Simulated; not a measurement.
# PdSb (SbPd-type): bands and what follows from them

What do the bands of PdSb (SbPd-type) imply? The runs give the Fermi surface and transport coefficients.

The COD entry's cell or inner coordinates are ideal or old and differ from later refinements, so a difference from it is no clean test against experiment.

Program: an electronic-structure code. Level of theory: DFT r²SCAN, scalar-relativistic, plane waves, PAW. These are calculated values, not measurements.

2 further runs of the same task are left out: 2 set aside as unsound or not needed.

## Step 1: The structure to begin with

Symmetry: P6_3/mmc, No. 194, hexagonal system. Conventional cell: a = 4.070 Å, b = 4.070 Å, c = 5.582 Å, α = 90.00°, β = 90.00°, γ = 120.00°. Sb (site symmetry -6m2) has 6 Pd at 2.73 Å as nearest neighbours. Pd (site symmetry -3m) is surrounded by 6 Sb at 2.73 Å and 2 Pd at 2.79 Å.

Structure file:

```
Sb Pd
1.0
     4.07000    0.00000    0.00000
    -2.03500    3.52472    0.00000
     0.00000    0.00000    5.58200
Sb Pd
2 2
Direct
  0.33333 0.66667 0.25000
  0.66667 0.33333 0.75000
  0.00000 0.00000 0.00000
  0.00000 0.00000 0.50000
```

The cell is the deposited one, not relaxed. At r²SCAN, an earlier run found 3.79 GPa for this cell of 20.019 Å³/atom (10×10×6 mesh), metallic. The cell is compressed at this level.

## Step 2: Bands on a fine mesh, Fermi surface

Contents of input.yaml:

```yaml
crystal:
  lattice:
    - [4.0699982506, 0.0, 0.0]
    - [-2.0349991253, 3.5247218784, 0.0]
    - [0.0, 0.0, 5.581999616]
  atoms:
    - { symbol: Sb, position: [0.3333333333, 0.6666666667, 0.25] }
    - { symbol: Sb, position: [0.6666666667, 0.3333333333, 0.75] }
    - { symbol: Pd, position: [0.0, 0.0, 0.0] }
    - { symbol: Pd, position: [0.0, 0.0, 0.5] }
basis:
  ecutwfc: 500
  ecutrho_ratio: 4
kpoints:
  mp_grid: { grid: [10, 10, 6] }
hamiltonian:
  xc: r2scan
scf:
  occupations: { method: gaussian, width: 0.05 }
output:
  forces: true
  stress: true
  eigenvalues: true
  eigenstates:
    nscf_kmesh: { grid: [12, 12, 8] }
    de_dk: true
    e_range: [-2.5, 2.5]
  write_density: true
  write_potential: true
  elf: true
  volumetric_format: npy
```

Run with:

```sh
$ dft run input.yaml --threads 4 --pin off --max-ram 9216MiB --backend cpu --events-out ev --progress --plain --runs-dir out
```

Log:

```text
Warning: RAYON_NUM_THREADS=4 ignored (pool sized by the plan → 4); use --threads N
Engine: dft, aarch64-unknown-linux-gnu
Pseudopotentials: kind: paw
Pseudopotential: Sb, paw, valence charge 15, recommended cutoff 500 eV (meta_gga), Sb.paw
Pseudopotential: Pd, paw, valence charge 18, recommended cutoff 500 eV (meta_gga), Pd.paw
Functional definition: r2SCAN
  parameter k0 = 0.174
  parameter k1 = 0.065
  parameter a1 = 4.9479
  exchange = r2scan_x(k0 = k0, k1 = k1, a1 = a1)
  correlation = r2scan_c
Crystal: 4 atoms, lattice volume = 80.077 Å³
Basis set: ecut = 500 eV, 2067 PW (Γ), exchange–correlation on 120×120×180 points (64 copies of the dense FFT grid, shifted against one another)
Bands: 40, of which v1, the nominal top of the filled ones, is band 33 counted from 1 (32 counted from 0)
Symmetry: 24 space group operations
Space group: P63/mmc (ITA 194), of the structure as read, at distance tolerance 4.3e-5 Å
k-points: 56 of 600
Non-local potential: Sb, projectors of the file, l = 0: 2, l = 1: 2, l = 2: 2, l = 3: 2
Non-local potential: Pd, projectors of the file, l = 0: 2, l = 1: 2, l = 2: 2, l = 3: 1
PAW form: soft (Blöchl's): semilocal exchange-correlation on the pseudo side does not see the compensation charge
PAW frozen core: Sb, regenerated for the run's functional (the file was generated under x = pbe(κ = 0.804, μ = 0.2195149727645171), c = pbe(β = 0.06672455060314922))
PAW frozen core: Pd, regenerated for the run's functional (the file was generated under x = pbe(κ = 0.804, μ = 0.2195149727645171), c = pbe(β = 0.06672455060314922))
PAW one-centre angular grid: Sb, 590 points (default); XC on 160 Gauss nodes
PAW one-centre angular grid: Pd, 590 points (default); XC on 160 Gauss nodes
Initial density: superposition of atomic densities (neutral atoms: chi_scale 0, normalization atom), corrected by the library's trained network
Initial wavefunctions: pseudopotential atomic-orbital guess
Functional: x = r2scan, c = r2scan; τ floored in thin density (d = 2e-4 eV/Å³)
SCF iter   1: F=—  HF=-26971.415186 eV  |F-HF|=—  |Δ(HF+E_count)|=         —  Δρ=1.05e-2  dr2=6.98e-2  dr2_τ=2.54e-2  ethr=1.77e-3  ⟨swp⟩=6.8  Hψ=9266  notcnv=0  defer=7
preconditioner: auto → LDOS  [insulator: Δε(μ)=0.069 eV  Ē_g=9.154 eV  σ=0.050 eV  W_gap=0.55  n_scr=22 (ndim 8)  ℏωp=22.7 eV  f_vac=0.011  D(μ)=0.98/eV (n_scr^D=2)  ε∞_Penn≈7.2  β→1.0]
SCF iter   2: F=—  HF=-26971.459647 eV  |F-HF|=—  |Δ(HF+E_count)|=   4.45e-2  Δρ=9.52e-3  dr2=8.28e-2  dr2_τ=6.79e-3  ethr=1.06e-4  ⟨swp⟩=2.0  Hψ=3704  notcnv=0  defer=131
SCF iter   3: F=—  HF=-26971.444814 eV  |F-HF|=—  |Δ(HF+E_count)|=   1.48e-2  Δρ=2.44e-3  dr2=4.53e-3  dr2_τ=4.71e-4  ethr=1.06e-4  ⟨swp⟩=2.0  Hψ=3113  notcnv=0  defer=131
SCF iter   4: F=—  HF=-26971.443828 eV  |F-HF|=—  |Δ(HF+E_count)|=   9.86e-4  Δρ=2.06e-4  dr2=3.04e-5  dr2_τ=2.65e-6  ethr=6.86e-6  ⟨swp⟩=2.0  Hψ=2779  notcnv=0  defer=131
SCF iter   5: F=—  HF=-26971.443839 eV  |F-HF|=—  |Δ(HF+E_count)|=   1.06e-5  Δρ=5.82e-5  dr2=1.90e-6  dr2_τ=9.77e-8  ethr=4.60e-8  ⟨swp⟩=2.9  Hψ=3971  notcnv=0  defer=131
SCF iter   6: F=—  HF=-26971.443834 eV  |F-HF|=—  |Δ(HF+E_count)|=   4.56e-6  Δρ=8.54e-6  dr2=4.34e-8  dr2_τ=8.54e-9  ethr=2.87e-9  ⟨swp⟩=2.0  Hψ=3502  notcnv=0  defer=131
SCF iter   7: F=—  HF=-26971.443834 eV  |F-HF|=—  |Δ(HF+E_count)|=   9.93e-9  Δρ=1.99e-6  dr2=1.84e-9  dr2_τ=3.89e-10  ethr=6.57e-11  ⟨swp⟩=2.0  Hψ=3952  notcnv=0  defer=131
SCF iter   8: F=—  HF=-26971.443834 eV  |F-HF|=—  |Δ(HF+E_count)|=   3.92e-9  Δρ=3.45e-7  dr2=5.66e-11  dr2_τ=4.25e-11  ethr=2.79e-12  ⟨swp⟩=3.0  Hψ=3981  notcnv=0  defer=131
SCF iter   9: F=-26971.443834 eV  HF=-26971.443834 eV  |F-HF|=1.82e-11  |Δ(HF+E_count)|=  4.37e-11  Δρ=6.62e-8  dr2=4.85e-12  dr2_τ=2.09e-12  ethr=1.00e-12  ⟨swp⟩=10.8  Hψ=11834  notcnv=0
SCF 1 converged in 9 iterations: F = -26971.443834 eV  dr2 = 4.85e-12
NSCF: frozen V_eff on 95 k-points
SCF converged after 9 iterations
Free energy (F): -26971.443834 eV
Harris-Foulkes:  -26971.443834 eV  (|F-HF|=1.82e-11)
Internal energy: -26971.442450 eV  (E = F + TS)
E sigma→0 (E₀):  -26971.443142 eV
Entropy (-TS):   -0.001384 eV (-0.346 meV/atom)
Fermi energy:    15.388031 eV
--- Per-component energies (eV) ---
  E_band       = -699.671388
  E_kinetic    = 1448.541656
  E_local      = -7282.419384  (includes V_loc(G=0)·N_el)
  E_nonlocal   = 1163.297546
  E_hartree    = 3156.196740
  E_xc         = -577.577032
  E_vxc        = -675.022749  (∫ρ·V_xc dr)
  E_paw        = -16751.743028  (= ΣΔE_a)
  E_vpaw       = -1715.267071  (= ΣTr[D̂ρ^β])
  E_aug_tail   = 0.000216  (compensation charges beyond the density's cutoff)
  E_vtau       = 48.805007  (kinetic-family band-sum trace: ∫τ·v_τ [+ j·A + Jᵃ·Aᵃ] dr)
  E_ewald      = -8127.847064
  E_core_change = 0.107901  (= ΣΔE_core)
  E_smearing   = -0.001384  (= −TS)
  E_closure    = -0.000000  (closes the sum)
  Σ components = -26971.443834   (vs F -26971.443834, Δ=0.00e0)
--- Forces (eV/Å), atoms counted from 1 ---
  atom   1  Sb     0.00000000    -0.00000000     0.00000000
  atom   2  Sb     0.00000000     0.00000000     0.00000000
  atom   3  Pd    -0.00000000     0.00000000     0.00000000
  atom   4  Pd     0.00000000     0.00000000     0.00000000
  max |Σ_I F_I| component: 3.70e-17 eV/Å
--- Stress (GPa, compression-positive) ---
        3.742273      -0.000000       0.000000
        0.000000       3.742273       0.000000
        0.000000       0.000000       3.897923
  P = ⅓ Tr σ = 3.7942 GPa (37.942 kbar)
--- Band table (eV; the first three rows and the last of 56) ---
  k-point 0: bands = ["-72.0015", "-71.9850", "-36.9989", "-36.9314", "-36.9314", "-36.9112", "-36.9112", "-36.7962", "-14.7507", "-14.7507", "-14.7252", "-14.7231", "-14.7231", "-14.7223", "-14.7174", "-14.7174", "-14.7127", "-14.7127", "2.7327", "6.3494", "8.8930", "9.8281", "9.8281", "10.3741", "11.2501", "11.2501", "11.7880", "11.7880", "12.8599", "12.8599", "15.2082", "15.9818", "15.9818", "18.1994", "18.7199", "18.7199", "18.9632", "21.6610", "21.7683", "21.7683"]
  k-point 1: bands = ["-72.0004", "-71.9861", "-36.9854", "-36.9301", "-36.9301", "-36.9125", "-36.9125", "-36.8099", "-14.7487", "-14.7487", "-14.7249", "-14.7245", "-14.7245", "-14.7225", "-14.7172", "-14.7172", "-14.7135", "-14.7135", "2.8706", "5.7765", "9.5484", "9.9310", "9.9310", "10.5059", "11.3240", "11.3240", "11.6278", "11.6278", "12.6495", "12.6495", "14.9561", "16.3223", "16.3223", "17.5114", "18.6368", "18.6368", "19.2875", "21.7868", "21.7868", "22.0447"]
  k-point 2: bands = ["-71.9974", "-71.9892", "-36.9485", "-36.9264", "-36.9264", "-36.9162", "-36.9162", "-36.8473", "-14.7432", "-14.7432", "-14.7289", "-14.7289", "-14.7243", "-14.7229", "-14.7168", "-14.7168", "-14.7149", "-14.7149", "3.2785", "4.8090", "10.2287", "10.2287", "10.6026", "10.8335", "11.2030", "11.2030", "11.5351", "11.5351", "12.2453", "12.2453", "14.5987", "16.1612", "17.0622", "17.0622", "18.3541", "18.3541", "20.1087", "21.9099", "21.9099", "22.3118"]
  k-point 55: bands = ["-71.9932", "-71.9932", "-36.9237", "-36.9237", "-36.9229", "-36.9229", "-36.8977", "-36.8977", "-14.7408", "-14.7408", "-14.7337", "-14.7337", "-14.7157", "-14.7157", "-14.7133", "-14.7133", "-14.7093", "-14.7093", "5.2977", "5.2977", "9.6698", "9.6698", "10.6125", "10.6125", "11.0274", "11.0274", "11.9077", "11.9077", "12.1276", "12.1276", "13.0119", "13.0119", "13.6411", "13.6411", "19.3080", "19.3080", "22.2296", "22.2296", "23.0858", "23.0858"]
--- Fermi surface from the table of eigenstates, both spin states counted (twice the sheets' area in a run without spin) ---
  How far the three rows differ hints at the mesh's error and does not bound it.
  reading                E - E_F (eV)   area (Å⁻²)  resistivity times mean free path along x, y, z (Ω·m²), under one mean free path over the surface
  by tetrahedra                0.0673       28.667  1.0747e-15  1.0747e-15  1.0502e-15
  by the states' slopes  not read: the table lacks a row of a band that the level cuts (widen output.eigenstates.e_range, raise output.eigenstates.top_band)
  on every second point        0.0369       26.113  1.0857e-15  1.0857e-15  1.3882e-15
```

It took 15 s on 4 threads of Arm Neoverse V1, shared host; peak memory 0.68 GiB.

Result: volume 20.019 Å³/atom, pressure 3.79 GPa, no gap.

Bands that cross the Fermi level on the 12×12×8 mesh (edges cut at 2.5 eV from it):

| spin | band | lowest (eV) | highest (eV) |
| --- | --- | --- | --- |
| both | 32 | -2.47 | 1.28 |
| both | 33 | -2.44 | 2.43 |
| both | 34 | -1.91 | 2.43 |

Density in a lattice plane of the grid's cell (edges 4.07 and 5.58 Å, at 0.000 of the third edge), which holds Pd.

Ten even steps from '0' (0.13 e/Å³) to '9' (13.78 e/Å³):
```
875200000000000257
442000000000000024
100000000000000000
000000000000000000
000000000000000000
000000000000000000
100000000000000000
442000000000000024
875200000000000257
996300000000000369
875200000000000257
442000000000000024
100000000000000000
000000000000000000
000000000000000000
000000000000000000
100000000000000000
442000000000000024
875200000000000257
996300000000000369
```
Columns run along the first of these edges and rows up along the second, over one cell in 18 and 20 even steps from the bottom left corner. Atoms in the plane (fractional): Pd at (0.00, 0.00), Pd at (0.00, 0.50).

ELF in the same plane.

Values, 12 rows by 8 columns:
```
0.51 0.50 0.24 0.31 0.33 0.31 0.24 0.50
0.34 0.24 0.28 0.42 0.40 0.42 0.28 0.24
0.18 0.21 0.36 0.42 0.37 0.42 0.36 0.21
0.34 0.24 0.28 0.42 0.40 0.42 0.28 0.24
0.51 0.50 0.24 0.31 0.33 0.31 0.24 0.50
0.21 0.52 0.29 0.23 0.23 0.23 0.29 0.52
0.51 0.50 0.24 0.31 0.33 0.31 0.24 0.50
0.34 0.24 0.28 0.42 0.40 0.42 0.28 0.24
0.18 0.21 0.36 0.42 0.37 0.42 0.36 0.21
0.34 0.24 0.28 0.42 0.40 0.42 0.28 0.24
0.51 0.50 0.24 0.31 0.33 0.31 0.24 0.50
0.21 0.52 0.29 0.23 0.23 0.23 0.29 0.52
```
Columns run along the first of these edges and rows up along the second, over one cell in 8 and 12 even steps from the bottom left corner. Atoms in the plane (fractional): Pd at (0.00, 0.00), Pd at (0.00, 0.50).

Both are smooth fields of the valence electrons: close to the nuclei they are not physical.

Outside the cores ELF peaks at 0.48 beside Sb, off the lines to its neighbours, 1.3 Å from Sb.

ELF in the plane through atom 1 (Sb) and two of its nearest Pd neighbours, 7.2 Å on a side, that atom in the middle and its first bond to the right.

Values, 10 rows by 13 columns:
```
0.38 0.33 0.38 0.34 0.22 0.31 0.32 0.20 0.36 0.37 0.33 0.38 0.37
0.12 0.00 0.17 0.43 0.33 0.41 0.40 0.32 0.44 0.17 0.00 0.12 0.39
0.34 0.24 0.35 0.41 0.22 0.45 0.44 0.24 0.39 0.34 0.23 0.33 0.40
0.29 0.32 0.23 0.16 0.27 0.43 0.44 0.43 0.26 0.28 0.30 0.25 0.21
0.35 0.30 0.14 0.15 0.41 0.23 0.02 0.24 0.43 0.29 0.53 0.53 0.31
0.36 0.36 0.38 0.22 0.42 0.24 0.02 0.23 0.46 0.27 0.55 0.51 0.32
0.35 0.40 0.35 0.23 0.25 0.44 0.40 0.39 0.25 0.21 0.24 0.29 0.29
0.35 0.34 0.21 0.37 0.28 0.24 0.19 0.11 0.12 0.38 0.35 0.23 0.33
0.21 0.21 0.18 0.22 0.38 0.42 0.40 0.30 0.17 0.39 0.17 0.00 0.12
0.28 0.32 0.21 0.29 0.41 0.34 0.36 0.42 0.23 0.34 0.40 0.33 0.36
```
Atoms in the plane (Å from the middle): Sb (3.0, -2.7), Sb (0.0, 0.0), Sb (2.4, 2.7), Pd (2.7, 0.0), Sb (-3.0, 2.7), Pd (-0.3, 2.7).

## Step 3: States of the whole zone by energy, transport at constant relaxation time

input.yaml, as its differences from that of step 2:

```diff
@@ -23,9 +23,2 @@
   eigenvalues: true
-  eigenstates:
-    nscf_kmesh: { grid: [12, 12, 8] }
-    de_dk: true
-    e_range: [-2.5, 2.5]
-  write_density: true
-  write_potential: true
-  elf: true
-  volumetric_format: npy
+  states_by_energy: { minimum_broadening: 0.05 }
```

Run with:

```sh
$ dft run input.yaml --threads 4 --pin off --max-ram 9216MiB --backend cpu --events-out ev --progress --plain --runs-dir out
```

Log:

```text
Warning: RAYON_NUM_THREADS=4 ignored (pool sized by the plan → 4); use --threads N
Engine: dft, aarch64-unknown-linux-gnu
Pseudopotentials: kind: paw
Pseudopotential: Sb, paw, valence charge 15, recommended cutoff 500 eV (meta_gga), Sb.paw
Pseudopotential: Pd, paw, valence charge 18, recommended cutoff 500 eV (meta_gga), Pd.paw
Functional definition: r2SCAN
  parameter k0 = 0.174
  parameter k1 = 0.065
  parameter a1 = 4.9479
  exchange = r2scan_x(k0 = k0, k1 = k1, a1 = a1)
  correlation = r2scan_c
Crystal: 4 atoms, lattice volume = 80.077 Å³
Basis set: ecut = 500 eV, 2067 PW (Γ), exchange–correlation on 120×120×180 points (64 copies of the dense FFT grid, shifted against one another)
Bands: 40, of which v1, the nominal top of the filled ones, is band 33 counted from 1 (32 counted from 0)
Symmetry: 24 space group operations
Space group: P63/mmc (ITA 194), of the structure as read, at distance tolerance 4.3e-5 Å
k-points: 56 of 600
Non-local potential: Sb, projectors of the file, l = 0: 2, l = 1: 2, l = 2: 2, l = 3: 2
Non-local potential: Pd, projectors of the file, l = 0: 2, l = 1: 2, l = 2: 2, l = 3: 1
PAW form: soft (Blöchl's): semilocal exchange-correlation on the pseudo side does not see the compensation charge
PAW frozen core: Sb, regenerated for the run's functional (the file was generated under x = pbe(κ = 0.804, μ = 0.2195149727645171), c = pbe(β = 0.06672455060314922))
PAW frozen core: Pd, regenerated for the run's functional (the file was generated under x = pbe(κ = 0.804, μ = 0.2195149727645171), c = pbe(β = 0.06672455060314922))
PAW one-centre angular grid: Sb, 590 points (default); XC on 160 Gauss nodes
PAW one-centre angular grid: Pd, 590 points (default); XC on 160 Gauss nodes
Initial density: superposition of atomic densities (neutral atoms: chi_scale 0, normalization atom), corrected by the library's trained network
Initial wavefunctions: pseudopotential atomic-orbital guess
Functional: x = r2scan, c = r2scan; τ floored in thin density (d = 2e-4 eV/Å³)
SCF iter   1: F=—  HF=-26971.415186 eV  |F-HF|=—  |Δ(HF+E_count)|=         —  Δρ=1.05e-2  dr2=6.98e-2  dr2_τ=2.54e-2  ethr=1.77e-3  ⟨swp⟩=6.8  Hψ=9266  notcnv=0  defer=7
preconditioner: auto → LDOS  [insulator: Δε(μ)=0.069 eV  Ē_g=9.154 eV  σ=0.050 eV  W_gap=0.55  n_scr=22 (ndim 8)  ℏωp=22.7 eV  f_vac=0.011  D(μ)=0.98/eV (n_scr^D=2)  ε∞_Penn≈7.2  β→1.0]
SCF iter   2: F=—  HF=-26971.459647 eV  |F-HF|=—  |Δ(HF+E_count)|=   4.45e-2  Δρ=9.52e-3  dr2=8.28e-2  dr2_τ=6.79e-3  ethr=1.06e-4  ⟨swp⟩=2.0  Hψ=3704  notcnv=0  defer=131
SCF iter   3: F=—  HF=-26971.444814 eV  |F-HF|=—  |Δ(HF+E_count)|=   1.48e-2  Δρ=2.44e-3  dr2=4.53e-3  dr2_τ=4.71e-4  ethr=1.06e-4  ⟨swp⟩=2.0  Hψ=3113  notcnv=0  defer=131
SCF iter   4: F=—  HF=-26971.443828 eV  |F-HF|=—  |Δ(HF+E_count)|=   9.86e-4  Δρ=2.06e-4  dr2=3.04e-5  dr2_τ=2.65e-6  ethr=6.86e-6  ⟨swp⟩=2.0  Hψ=2779  notcnv=0  defer=131
SCF iter   5: F=—  HF=-26971.443835 eV  |F-HF|=—  |Δ(HF+E_count)|=   6.84e-6  Δρ=5.82e-5  dr2=1.90e-6  dr2_τ=9.77e-8  ethr=4.60e-8  ⟨swp⟩=2.9  Hψ=3971  notcnv=0  defer=131
SCF iter   6: F=-26971.443834 eV  HF=-26971.443834 eV  |F-HF|=2.37e-8  |Δ(HF+E_count)|=   7.73e-7  Δρ=8.68e-6  dr2=4.50e-8  dr2_τ=8.90e-9  ethr=1.52e-10  ⟨swp⟩=8.4  Hψ=12005  notcnv=0
SCF 1 converged in 6 iterations: F = -26971.443834 eV  dr2 = 4.50e-8
NSCF: frozen V_eff on 8 k-points
SCF converged after 6 iterations
Free energy (F): -26971.443834 eV
Harris-Foulkes:  -26971.443834 eV  (|F-HF|=2.37e-8)
Internal energy: -26971.442450 eV  (E = F + TS)
E sigma→0 (E₀):  -26971.443142 eV
Entropy (-TS):   -0.001384 eV (-0.346 meV/atom)
Fermi energy:    15.387990 eV
--- Per-component energies (eV) ---
  E_band       = -699.679001
  E_kinetic    = 1448.541196
  E_local      = -7282.428538  (includes V_loc(G=0)·N_el)
  E_nonlocal   = 1163.301723
  E_hartree    = 3156.203700
  E_xc         = -577.576555
  E_vxc        = -675.022013  (∫ρ·V_xc dr)
  E_paw        = -16751.745029  (= ΣΔE_a)
  E_vpaw       = -1715.270041  (= ΣTr[D̂ρ^β])
  E_aug_tail   = 0.000216  (compensation charges beyond the density's cutoff)
  E_vtau       = 48.804946  (kinetic-family band-sum trace: ∫τ·v_τ [+ j·A + Jᵃ·Aᵃ] dr)
  E_ewald      = -8127.847064
  E_core_change = 0.107901  (= ΣΔE_core)
  E_smearing   = -0.001384  (= −TS)
  E_closure    = 0.000000  (closes the sum)
  Σ components = -26971.443834   (vs F -26971.443834, Δ=0.00e0)
--- Forces (eV/Å), atoms counted from 1 ---
  atom   1  Sb     0.00000000    -0.00000000     0.00000000
  atom   2  Sb     0.00000000     0.00000000     0.00000000
  atom   3  Pd     0.00000000    -0.00000000     0.00000000
  atom   4  Pd     0.00000000    -0.00000000    -0.00000000
  max |Σ_I F_I| component: 2.63e-30 eV/Å
--- Stress (GPa, compression-positive) ---
        3.741987       0.000000       0.000000
        0.000000       3.741987       0.000000
        0.000000       0.000000       3.897915
  P = ⅓ Tr σ = 3.7940 GPa (37.940 kbar)
--- Band table (eV; the first three rows and the last of 56) ---
  k-point 0: bands = ["-72.0016", "-71.9852", "-36.9989", "-36.9315", "-36.9315", "-36.9113", "-36.9113", "-36.7963", "-14.7510", "-14.7510", "-14.7254", "-14.7233", "-14.7233", "-14.7226", "-14.7176", "-14.7176", "-14.7130", "-14.7130", "2.7326", "6.3493", "8.8929", "9.8281", "9.8281", "10.3741", "11.2501", "11.2501", "11.7879", "11.7879", "12.8599", "12.8599", "15.2082", "15.9818", "15.9818", "18.1993", "18.7198", "18.7198", "18.9632", "21.6610", "21.7683", "21.7683"]
  k-point 1: bands = ["-72.0005", "-71.9863", "-36.9855", "-36.9302", "-36.9302", "-36.9126", "-36.9126", "-36.8100", "-14.7490", "-14.7490", "-14.7252", "-14.7247", "-14.7247", "-14.7228", "-14.7175", "-14.7175", "-14.7138", "-14.7138", "2.8705", "5.7765", "9.5484", "9.9310", "9.9310", "10.5059", "11.3239", "11.3239", "11.6278", "11.6278", "12.6494", "12.6494", "14.9561", "16.3223", "16.3223", "17.5113", "18.6367", "18.6367", "19.2875", "21.7868", "21.7868", "22.0447"]
  k-point 2: bands = ["-71.9975", "-71.9893", "-36.9486", "-36.9265", "-36.9265", "-36.9163", "-36.9163", "-36.8474", "-14.7435", "-14.7435", "-14.7292", "-14.7292", "-14.7246", "-14.7232", "-14.7171", "-14.7171", "-14.7152", "-14.7152", "3.2784", "4.8089", "10.2287", "10.2287", "10.6026", "10.8336", "11.2030", "11.2030", "11.5351", "11.5351", "12.2453", "12.2453", "14.5986", "16.1611", "17.0622", "17.0622", "18.3540", "18.3540", "20.1087", "21.9099", "21.9099", "22.3117"]
  k-point 55: bands = ["-71.9933", "-71.9933", "-36.9238", "-36.9238", "-36.9230", "-36.9230", "-36.8978", "-36.8978", "-14.7411", "-14.7411", "-14.7340", "-14.7340", "-14.7160", "-14.7160", "-14.7136", "-14.7136", "-14.7096", "-14.7096", "5.2976", "5.2976", "9.6698", "9.6698", "10.6125", "10.6125", "11.0274", "11.0274", "11.9077", "11.9077", "12.1275", "12.1275", "13.0119", "13.0119", "13.6411", "13.6411", "19.3079", "19.3079", "22.2296", "22.2296", "23.0858", "23.0858"]
```

Run time: 8.3 min. Hardware: 4 threads of Arm Neoverse V1, shared host; peak memory 1.3 GiB.

This gives: volume 20.019 Å³/atom, pressure 3.79 GPa, metallic.

A script then sums the file of states by energy over Fermi windows, for rigid-band transport at a constant relaxation time τ. Negative carriers are holes, and the chemical potential counts from the run's Fermi level:

| T (K) | electrons added (10¹⁹ cm⁻³) | chemical potential (eV) | σ/τ xx (10²⁰/Ω m s) | Seebeck xx (μV/K) | Seebeck zz (μV/K) | Lorenz xx (10⁻⁸ V²/K²) |
| --- | --- | --- | --- | --- | --- | --- |
| 600 | 0 | 0.057 | 9.9 | -4 | -3 | 2.44 |
| 600 | 1 | 0.057 | 9.9 | -4 | -3 | 2.44 |
| 600 | -1 | 0.056 | 9.89 | -4 | -3 | 2.44 |
| 600 | 10 | 0.062 | 9.91 | -4 | -3 | 2.44 |
| 600 | -10 | 0.052 | 9.88 | -4 | -3 | 2.45 |
| 600 | 100 | 0.106 | 10 | -4 | -4 | 2.43 |
| 600 | -100 | 0.006 | 9.76 | -4 | -3 | 2.45 |
| 900 | 0 | 0.055 | 9.89 | -5 | -5 | 2.42 |
| 900 | 1 | 0.056 | 9.89 | -5 | -5 | 2.42 |
| 900 | -1 | 0.055 | 9.89 | -5 | -5 | 2.42 |
| 900 | 10 | 0.060 | 9.91 | -5 | -5 | 2.42 |
| 900 | -10 | 0.050 | 9.88 | -5 | -5 | 2.42 |
| 900 | 100 | 0.105 | 10 | -5 | -5 | 2.39 |
| 900 | -100 | 0.005 | 9.77 | -5 | -5 | 2.44 |

## Step 4: Summary of results

| quantity | value |
| --- | --- |
| Fermi-surface area, spins summed | 28.67 Å⁻² |
| resistivity × mean free path, xx and zz | 1.07, 1.05 × 10⁻¹⁵ Ω m² |
| largest S²σ/τ along x | at 900 K with 100 × 10¹⁹ cm⁻³ holes, S = -5 μV/K |

On the fine mesh the Fermi surface has sheets from 3 bands. Among the cases computed, S²σ/τ along x is largest at 900 K for hole doping of 100 × 10¹⁹ cm⁻³. That is the edge of the range tried, not a located peak. Spin–orbit coupling is left out, though the cell holds Sb; it can open a gap where p bands cross.
